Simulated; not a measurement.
**RuC (quintet): one geometry, many settings**

Aim: run RuC (quintet) at one geometry under a spread of methods and options, and see what each costs and gives.

The runs use an electronic-structure code, Gaussian basis; the settings change from run to run.

17 further runs of the same task are left out: 5 for a known fault of the program, 2 that didn't finish, 10 set aside as unsound or not needed.

### Step 1. What is computed

The geometry is a PBE0/def2-TZVP stationary point (not a proven minimum) of the parent state, kept for this charge and spin. No spin-orbit coupling is included. Elements past krypton take def2 core potentials.

2 atoms, charge 0, spin multiplicity 5.

Atoms are counted from 1 here; the program's logs count them from 0.

Bond lengths: Ru1–C2 1.605 Å.

Geometry (Å):

```
atom   x (Å)   y (Å)   z (Å)
 Ru1  0.0000  0.0000  0.0000
  C2  0.0000  0.0000  1.6054
```

### Step 2. BCCD on UHF/def2-SVP

File in.yaml:

```yaml
crystal:
  periodic: [false, false, false]
  atoms:
    - {symbol: Ru, position_ang: [0.000000, 0.000000, 0.000000]}
    - {symbol: C, position_ang: [0.000000, 0.000000, 1.605400]}
basis:
  gaussian: {orbitals: def2-SVP, point_charges: [{charge: -1.00, position_ang: [2.922, -0.774, 0.595]}]}
magnetization: {spin_polarized: true, initial_magnetization: 4}
correlation: {method: bccd, electrons: outside_noble_gas}
```

The run is started by

```console
$ dft run in.yaml --threads 1 --pin off --events-out ev --progress --plain --max-ram 2393MiB
```

Output:

```text
Functional definition: HF
  name "HF"
  cite "Fock, Z. Phys. 61, 126 (1930) doi:10.1007/BF01340294"
  parent pbe
  exchange = exact_x
  correlation = 0
480 factors; integrals over basis functions are off by at most 9.9e-4 eV
mean field evaluation 1: about -3583.9587 eV, gradient 1.5e1 eV
mean field evaluation 2: about -3584.1004 eV, gradient 1.4e1 eV
mean field evaluation 4: about -3585.4304 eV, gradient 4.1e0 eV
mean field evaluation 8: about -3585.7727 eV, gradient 7.3e-1 eV
mean field evaluation 16: about -3585.8684 eV, gradient 8.8e-2 eV
mean field evaluation 32: about -3578.5669 eV, gradient 1.2e1 eV
mean field evaluation 64: about -3585.8683 eV, gradient 2.4e-2 eV
mean field evaluation 96: about -3585.4192 eV, gradient 3.8e0 eV
mean field evaluation 128: about -3585.8339 eV, gradient 6.4e-1 eV
mean field evaluation 160: about -3585.8564 eV, gradient 3.3e-1 eV
mean field evaluation 192: about -3585.8680 eV, gradient 1.4e-1 eV
mean field evaluation 224: about -3584.2636 eV, gradient 5.6e-2 eV
mean field evaluation 256: about -3584.2303 eV, gradient 1.7e-1 eV
mean field evaluation 288: about -3583.6782 eV, gradient 1.8e-1 eV
mean field evaluation 320: about -3585.3996 eV, gradient 3.0e-2 eV
mean field evaluation 352: about -3583.6503 eV, gradient 5.0e-1 eV
mean field evaluation 384: about -3584.2620 eV, gradient 3.7e-2 eV
mean field evaluation 416: about -3584.2326 eV, gradient 1.3e-2 eV
mean field evaluation 448: about -3582.4080 eV, gradient 4.5e0 eV
mean field evaluation 480: about -3583.0927 eV, gradient 2.4e-3 eV
mean field evaluation 512: about -3583.2310 eV, gradient 4.2e0 eV
mean field evaluation 544: about -3581.2659 eV, gradient 9.0e0 eV
mean field evaluation 576: about -3581.7252 eV, gradient 1.4e1 eV
mean field evaluation 608: about -3584.5351 eV, gradient 1.1e1 eV
mean field evaluation 640: about -3584.4933 eV, gradient 5.0e-1 eV
mean field evaluation 672: about -3584.1018 eV, gradient 1.3e0 eV
mean field -3585.86845937 eV, -131.7782352930 hartree, gradient 2.8e-6 eV, S^2 6.252880; 23 other end points of the search recorded, 0 dependent functions left out
determinant -3585.86845937 eV, -131.7782352930 hartree, with singles and doubles -3594.39815756 eV, -132.0916959197 hartree
determinant -3585.39977818 eV, -131.7610115768 hartree, with singles and doubles -3593.86591398 eV, -132.0721363290 hartree
determinant -3584.49289657 eV, -131.7276842924 hartree, with singles and doubles -3592.65028549 eV, -132.0274628060 hartree
determinant -3584.26505350 eV, -131.7193112139 hartree, with singles and doubles -3592.42335175 eV, -132.0191231449 hartree
determinant -3584.26203878 eV, -131.7192004252 hartree, with singles and doubles -3592.24533531 eV, -132.0125811615 hartree
determinant -3584.23772724 eV, -131.7183069926 hartree, with singles and doubles -3592.38990559 eV, -132.0178940212 hartree
determinant -3584.23260655 eV, -131.7181188105 hartree, with singles and doubles -3592.22383296 eV, -132.0117909645 hartree
determinant -3583.85432012 eV, -131.7042170408 hartree, with singles and doubles -3591.96563969 eV, -132.0023025370 hartree
determinant -3583.68021820 eV, -131.6978189131 hartree, with singles and doubles -3591.79034858 eV, -131.9958607075 hartree
determinant -3583.64324670 eV, -131.6964602357 hartree, with singles and doubles -3591.75301137 eV, -131.9944885903 hartree
determinant -3583.09274773 eV, -131.6762297715 hartree, with singles and doubles -3591.18637352 eV, -131.9736650335 hartree
determinant -3582.79568627 eV, -131.6653129644 hartree, with singles and doubles -3590.53172180 eV, -131.9496070263 hartree
determinant -3585.86845937 eV, -131.7782352930 hartree, with singles and doubles -3594.40632272 eV, -132.0919959840 hartree
determinant -3585.39977818 eV, -131.7610115768 hartree, with singles and doubles -3593.87633316 eV, -132.0725192267 hartree
5 core orbitals not correlated: weight in the atoms' cores, before any rotation towards them, 0.993 or more for the frozen orbitals, at most 0.005 for the correlated occupied ones
reference -3585.86845937 eV, -131.7782352930 hartree; 8, 4 occupied and 32, 36 virtual orbitals, 480 factors
second order -8.58419364 eV of doubles, -0.00000000 eV of singles
cycle   1  -8.38008036 eV  change    1.6e-1 eV  update   2.9e-2
cycle   2  -8.47824630 eV  change   -9.8e-2 eV  update   1.2e-2
cycle   3  -8.46762783 eV  change    1.1e-2 eV  update   6.9e-3
cycle   4  -8.46043867 eV  change    7.2e-3 eV  update   4.9e-3
cycle   5  -8.45899804 eV  change    1.4e-3 eV  update   2.4e-3
cycle   6  -8.45973088 eV  change   -7.3e-4 eV  update   9.1e-4
cycle   7  -8.45984281 eV  change   -1.1e-4 eV  update   4.2e-4
cycle   8  -8.45986648 eV  change   -2.4e-5 eV  update   2.2e-4
cycle   9  -8.45993563 eV  change   -6.9e-5 eV  update   1.1e-4
cycle  10  -8.45996310 eV  change   -2.7e-5 eV  update   6.0e-5
cycle  11  -8.46001495 eV  change   -5.2e-5 eV  update   3.6e-5
cycle  12  -8.45998276 eV  change    3.2e-5 eV  update   2.2e-5
cycle  13  -8.46001137 eV  change   -2.9e-5 eV  update   1.4e-5
cycle  14  -8.45999558 eV  change    1.6e-5 eV  update   9.1e-6
cycle  15  -8.45999260 eV  change    3.0e-6 eV  update   5.3e-6
WARN: the results are in doubt because among natural orbitals full CI differs from the method by -0.171 eV
Total energy: -3594.32845197 eV, -132.0891342866 hartree
In doubt: among natural orbitals full CI differs from the method by -0.171 eV
```

Run time: 11 s. Hardware: 1 thread of Arm Neoverse V1, shared host.

From the report: ⟨S²⟩ of the determinant 6.253 (pure quintet: 6.00); correlation -8.4600 eV; largest double amplitude 0.05. Mind the lines of doubt at the end of the log.

### Step 3. CASSCF(4,6)/def2-SVP

File in.yaml:

```yaml
crystal:
  periodic: [false, false, false]
  atoms:
    - {symbol: Ru, position_ang: [0.000000, 0.000000, 0.000000]}
    - {symbol: C, position_ang: [0.000000, 0.000000, 1.605400]}
basis:
  gaussian: {orbitals: def2-SVP}
magnetization: {spin_polarized: false, initial_magnetization: 4}
correlation: {active_space: {window: {electrons: 4, orbitals: 6}}}
scf: {lower_state_search: full}
output: {forces: true}
```

Same command.

Output:

```text
Functional definition: HF
  name "HF"
  cite "Fock, Z. Phys. 61, 126 (1930) doi:10.1007/BF01340294"
  parent pbe
  exchange = exact_x
  correlation = 0
480 factors; integrals over basis functions are off by at most 9.9e-4 eV
mean field evaluation 1: about -3583.6092 eV, gradient 1.4e1 eV
mean field evaluation 2: about -3583.7563 eV, gradient 1.4e1 eV
mean field evaluation 4: about -3584.4088 eV, gradient 5.7e0 eV
mean field evaluation 8: about -3584.5689 eV, gradient 9.9e-1 eV
mean field evaluation 16: about -3584.6009 eV, gradient 1.4e-6 eV
mean field evaluation 32: about -3580.5794 eV, gradient 2.7e1 eV
mean field evaluation 64: about -3583.2868 eV, gradient 1.2e0 eV
mean field evaluation 96: about -3584.5862 eV, gradient 1.6e0 eV
mean field evaluation 128: about -3583.1798 eV, gradient 7.3e-2 eV
mean field evaluation 160: about -3584.5817 eV, gradient 1.2e0 eV
mean field evaluation 192: about -3584.4144 eV, gradient 1.6e0 eV
mean field evaluation 224: about -3539.1349 eV, gradient 1.2e2 eV
mean field evaluation 256: about -3582.0670 eV, gradient 4.4e0 eV
mean field evaluation 288: about -3582.5567 eV, gradient 1.3e-4 eV
mean field evaluation 320: about -3582.8162 eV, gradient 3.8e-1 eV
mean field evaluation 352: about -3584.6039 eV, gradient 4.4e-1 eV
mean field evaluation 384: about -3564.4844 eV, gradient 1.9e2 eV
mean field evaluation 416: about -3582.5513 eV, gradient 7.7e-5 eV
mean field evaluation 448: about -3582.5551 eV, gradient 6.6e-1 eV
mean field evaluation 480: about -3579.8958 eV, gradient 1.2e0 eV
mean field evaluation 512: about -3580.2975 eV, gradient 1.9e0 eV
mean field -3584.60086767 eV, -131.7316521573 hartree, gradient 1.6e-6 eV, S^2 6.000000; 28 other end points of the search recorded, 0 dependent functions left out
reference -3584.60086767 eV, -131.7316521573 hartree; 13, 9 occupied and 32, 36 virtual orbitals, 480 factors
state -3584.74614861 eV, -131.7369911331 hartree
the calculation of the forces begins
Total energy: -3584.74614861 eV, -131.7369911331 hartree
Atom 0 at     0.000000     0.000000     0.000000 Å, force     0.000000    -0.000000    -2.853657 eV/Å
Atom 1 at     0.000000     0.000000     1.605400 Å, force    -0.000000     0.000000     2.853657 eV/Å
Dipole moment:    -0.000000     0.000000    -0.541686 e Å
```

It took 7 s on 1 thread of Arm Neoverse V1, shared host.

From the report: 15 determinants; active occupations 1.00, 1.00, 1.00, 1.00, 0.00, 0.00.

### Step 4. CASSCF(6,8)/def2-SVP

File in.yaml:

```yaml
crystal:
  periodic: [false, false, false]
  atoms:
    - {symbol: Ru, position_ang: [0.000000, 0.000000, 0.000000]}
    - {symbol: C, position_ang: [0.000000, 0.000000, 1.605400]}
basis:
  gaussian: {orbitals: def2-SVP, fitting: {mean_field: def2-universal-jkfit}}
magnetization: {spin_polarized: false, initial_magnetization: 4}
correlation: {active_space: {window: {electrons: 6, orbitals: 8}}}
scf: {lower_state_search: off}
```

Launched as before.

Output:

```text
Functional definition: HF
  name "HF"
  cite "Fock, Z. Phys. 61, 126 (1930) doi:10.1007/BF01340294"
  parent pbe
  exchange = exact_x
  correlation = 0
these checks for a lower state are left out or cut short: stability, starts, cluster_reference, orbital_swaps, neighbouring_geometries, increment
330 factors; integrals over basis functions are off by at most 9.5e-2 eV
mean field evaluation 1: about -3583.7609 eV, gradient 1.4e1 eV
mean field evaluation 2: about -3584.1140 eV, gradient 1.1e1 eV
mean field evaluation 4: about -3584.5251 eV, gradient 1.5e0 eV
mean field evaluation 8: about -3584.6007 eV, gradient 4.8e-3 eV
mean field -3584.60065496 eV, -131.7316443401 hartree, gradient 2.4e-6 eV, S^2 6.000000; 0 other end points of the search recorded, 0 dependent functions left out
reference -3584.60065496 eV, -131.7316443401 hartree; 13, 9 occupied and 32, 36 virtual orbitals, 330 factors
state -3585.62301794 eV, -131.7692154867 hartree
Total energy: -3585.62301794 eV, -131.7692154867 hartree
Checks for a lower state left out: stability, starts, cluster_reference, orbital_swaps, neighbouring_geometries, increment
```

It took 0.6 s on 1 thread of Arm Neoverse V1, shared host.

From the report: 448 determinants; active occupations 1.93, 1.00, 1.00, 1.00, 0.99, 0.04, 0.02, 0.01.

### Step 5. CCSD on ROHF/def2-SVP

File in.yaml:

```yaml
crystal:
  periodic: [false, false, false]
  atoms:
    - {symbol: Ru, position_ang: [0.000000, 0.000000, 0.000000]}
    - {symbol: C, position_ang: [0.000000, 0.000000, 1.605400]}
basis:
  gaussian: {orbitals: def2-SVP}
magnetization: {spin_polarized: false, initial_magnetization: 4}
correlation: {method: ccsd, electrons: all}
scf: {lower_state_search: full}
```

Same command.

Output:

```text
Functional definition: HF
  name "HF"
  cite "Fock, Z. Phys. 61, 126 (1930) doi:10.1007/BF01340294"
  parent pbe
  exchange = exact_x
  correlation = 0
480 factors; integrals over basis functions are off by at most 9.9e-4 eV
mean field evaluation 1: about -3583.6092 eV, gradient 1.4e1 eV
mean field evaluation 2: about -3583.7563 eV, gradient 1.4e1 eV
mean field evaluation 4: about -3584.4088 eV, gradient 5.7e0 eV
mean field evaluation 8: about -3584.5689 eV, gradient 9.9e-1 eV
mean field evaluation 16: about -3584.6009 eV, gradient 1.4e-6 eV
mean field evaluation 32: about -3584.5124 eV, gradient 1.8e0 eV
mean field evaluation 64: about -3584.6009 eV, gradient 2.7e-3 eV
mean field evaluation 96: about -3583.1779 eV, gradient 9.7e-1 eV
mean field evaluation 128: about -3584.5929 eV, gradient 7.0e-1 eV
mean field evaluation 160: about -3583.2809 eV, gradient 1.2e0 eV
mean field evaluation 192: about -3583.1775 eV, gradient 9.3e-1 eV
mean field evaluation 224: about -3538.9358 eV, gradient 2.0e2 eV
mean field evaluation 256: about -3550.2205 eV, gradient 1.2e2 eV
mean field evaluation 288: about -3582.5567 eV, gradient 1.7e-2 eV
mean field evaluation 320: about -3584.5762 eV, gradient 8.0e-1 eV
mean field evaluation 352: about -3582.9754 eV, gradient 1.1e0 eV
mean field evaluation 384: about -3582.8205 eV, gradient 6.3e-3 eV
mean field evaluation 416: about -3582.1432 eV, gradient 2.3e0 eV
mean field evaluation 448: about -3582.5513 eV, gradient 7.8e-6 eV
mean field evaluation 480: about -3584.6009 eV, gradient 1.8e-6 eV
mean field evaluation 512: about -3580.1518 eV, gradient 4.0e-4 eV
mean field evaluation 544: about -3581.9936 eV, gradient 1.5e1 eV
mean field evaluation 576: about -3583.1178 eV, gradient 1.1e0 eV
mean field evaluation 608: about -3584.6009 eV, gradient 5.9e-3 eV
mean field evaluation 640: about -3583.1797 eV, gradient 6.0e-2 eV
mean field evaluation 672: about -3583.1305 eV, gradient 1.6e0 eV
mean field evaluation 704: about -3582.5567 eV, gradient 2.8e-3 eV
mean field evaluation 736: about -3580.3799 eV, gradient 1.4e0 eV
mean field evaluation 768: about -3582.5567 eV, gradient 4.9e-4 eV
mean field evaluation 800: about -3582.8205 eV, gradient 5.3e-3 eV
mean field evaluation 832: about -3580.9371 eV, gradient 6.9e0 eV
mean field evaluation 864: about -3581.8958 eV, gradient 2.3e-1 eV
mean field evaluation 896: about -3581.3749 eV, gradient 9.1e-2 eV
mean field evaluation 928: about -3581.4803 eV, gradient 3.7e0 eV
mean field evaluation 960: about -3583.7598 eV, gradient 1.4e1 eV
mean field evaluation 992: about -3584.5989 eV, gradient 2.4e-1 eV
mean field evaluation 1024: about -3581.9316 eV, gradient 2.0e1 eV
mean field evaluation 1056: about -3583.1245 eV, gradient 1.8e-2 eV
mean field evaluation 1088: about -3583.1067 eV, gradient 6.6e-1 eV
mean field evaluation 1120: about -3583.1888 eV, gradient 4.7e-3 eV
mean field evaluation 1152: about -3583.1887 eV, gradient 7.3e-2 eV
mean field evaluation 1184: about -3581.7597 eV, gradient 1.0e0 eV
mean field evaluation 1216: about -3582.5441 eV, gradient 4.4e-1 eV
mean field evaluation 1248: about -3582.5567 eV, gradient 3.3e-2 eV
mean field evaluation 1280: about -3581.6982 eV, gradient 1.6e1 eV
mean field evaluation 1312: about -3581.9518 eV, gradient 3.8e-1 eV
mean field evaluation 1344: about -3581.9531 eV, gradient 2.3e-3 eV
mean field evaluation 1376: about -3581.9160 eV, gradient 2.9e-1 eV
mean field evaluation 1408: about -3581.8965 eV, gradient 1.0e-3 eV
mean field evaluation 1440: about -3581.3234 eV, gradient 2.1e0 eV
mean field evaluation 1472: about -3582.0510 eV, gradient 2.4e1 eV
mean field evaluation 1504: about -3584.6008 eV, gradient 5.2e-2 eV
mean field evaluation 1536: about -3582.9914 eV, gradient 1.3e0 eV
mean field evaluation 1568: about -3582.8205 eV, gradient 3.0e-3 eV
mean field evaluation 1600: about -3583.1245 eV, gradient 1.6e-2 eV
mean field evaluation 1632: about -3583.2664 eV, gradient 8.3e-1 eV
mean field evaluation 1664: about -3582.5560 eV, gradient 1.0e-1 eV
mean field evaluation 1696: about -3583.1245 eV, gradient 6.5e-4 eV
mean field evaluation 1728: about -3581.2878 eV, gradient 1.8e1 eV
mean field evaluation 1760: about -3580.6085 eV, gradient 1.4e1 eV
mean field evaluation 1792: about -3579.9998 eV, gradient 1.4e1 eV
mean field evaluation 1824: about -3583.5846 eV, gradient 9.4e0 eV
mean field evaluation 1856: about -3582.8720 eV, gradient 7.1e-1 eV
mean field -3584.60086767 eV, -131.7316521573 hartree, gradient 1.6e-6 eV, S^2 6.000000; 35 other end points of the search recorded, 0 dependent functions left out
mean field evaluation 1888: about -3584.9104 eV, gradient 6.7e-3 eV
mean field evaluation 1920: about -3584.9010 eV, gradient 2.7e-1 eV
mean field evaluation 1952: about -3584.9051 eV, gradient 2.4e-1 eV
mean field evaluation 1984: about -3583.5886 eV, gradient 1.1e0 eV
mean field evaluation 2016: about -3584.9097 eV, gradient 1.5e-1 eV
determinant -3584.60086767 eV, -131.7316521573 hartree, with singles and doubles -3597.49196196 eV, -132.2053911344 hartree
determinant -3583.18881575 eV, -131.6797602062 hartree, with singles and doubles -3595.47145181 eV, -132.1311387560 hartree
determinant -3583.17979202 eV, -131.6794285901 hartree, with singles and doubles -3595.47247640 eV, -132.1311764090 hartree
determinant -3583.12453638 eV, -131.6773979829 hartree, with singles and doubles -3595.71434636 eV, -132.1400649661 hartree
determinant -3583.04960491 eV, -131.6746443023 hartree, with singles and doubles -3595.60998867 eV, -132.1362298917 hartree
determinant -3583.02438154 eV, -131.6737173603 hartree, with singles and doubles -3595.76849279 eV, -132.1420548105 hartree
determinant -3582.82047466 eV, -131.6662239207 hartree, with singles and doubles -3595.59980896 eV, -132.1358557941 hartree
determinant -3582.55670970 eV, -131.6565307373 hartree, with singles and doubles -3594.85184463 eV, -132.1083686119 hartree
determinant -3582.55128918 eV, -131.6563315369 hartree, with singles and doubles -3594.86295279 eV, -132.1087768293 hartree
determinant -3581.95313189 eV, -131.6343496619 hartree, with singles and doubles -3594.02733749 eV, -132.0780685335 hartree
determinant -3581.91841778 eV, -131.6330739419 hartree, with singles and doubles -3593.74564797 eV, -132.0677166346 hartree
determinant -3581.89649511 eV, -131.6322682987 hartree, with singles and doubles -3593.74469329 eV, -132.0676815508 hartree
determinant -3581.75933708 eV, -131.6272278342 hartree, with singles and doubles -3594.29599044 eV, -132.0879413473 hartree
determinant -3581.37490555 eV, -131.6131002357 hartree, with singles and doubles -3593.83293788 eV, -132.0709244797 hartree
reference -3584.60086767 eV, -131.7316521573 hartree; 13, 9 occupied and 32, 36 virtual orbitals, 480 factors
second order -13.68422056 eV of doubles, -0.11014602 eV of singles
cycle   1  -12.89166334 eV  change   -5.7e-4 eV  update   3.2e-3
cycle   2  -12.89452630 eV  change   -2.9e-3 eV  update   2.2e-3
cycle   3  -12.89221257 eV  change    2.3e-3 eV  update   1.6e-3
cycle   4  -12.89490690 eV  change   -2.7e-3 eV  update   8.7e-4
cycle   5  -12.89586529 eV  change   -9.6e-4 eV  update   6.0e-4
cycle   6  -12.89526188 eV  change    6.0e-4 eV  update   3.8e-4
cycle   7  -12.89548043 eV  change   -2.2e-4 eV  update   2.1e-4
cycle   8  -12.89525764 eV  change    2.2e-4 eV  update   8.5e-5
cycle   9  -12.89521088 eV  change    4.7e-5 eV  update   4.3e-5
cycle  10  -12.89527840 eV  change   -6.8e-5 eV  update   2.1e-5
cycle  11  -12.89526476 eV  change    1.4e-5 eV  update   1.3e-5
WARN: the results are in doubt because among natural orbitals full CI differs from the method by -0.150 eV
Total energy: -3597.49613244 eV, -132.2055443966 hartree
In doubt: among natural orbitals full CI differs from the method by -0.150 eV
```

Run time: 21 s. Hardware: 1 thread of Arm Neoverse V1, shared host.

From the report: correlation -12.8953 eV; T1 0.034; largest double amplitude 0.06. The program marks this result as in doubt; its last lines say why.

(Part 1 of 2 ends here.)
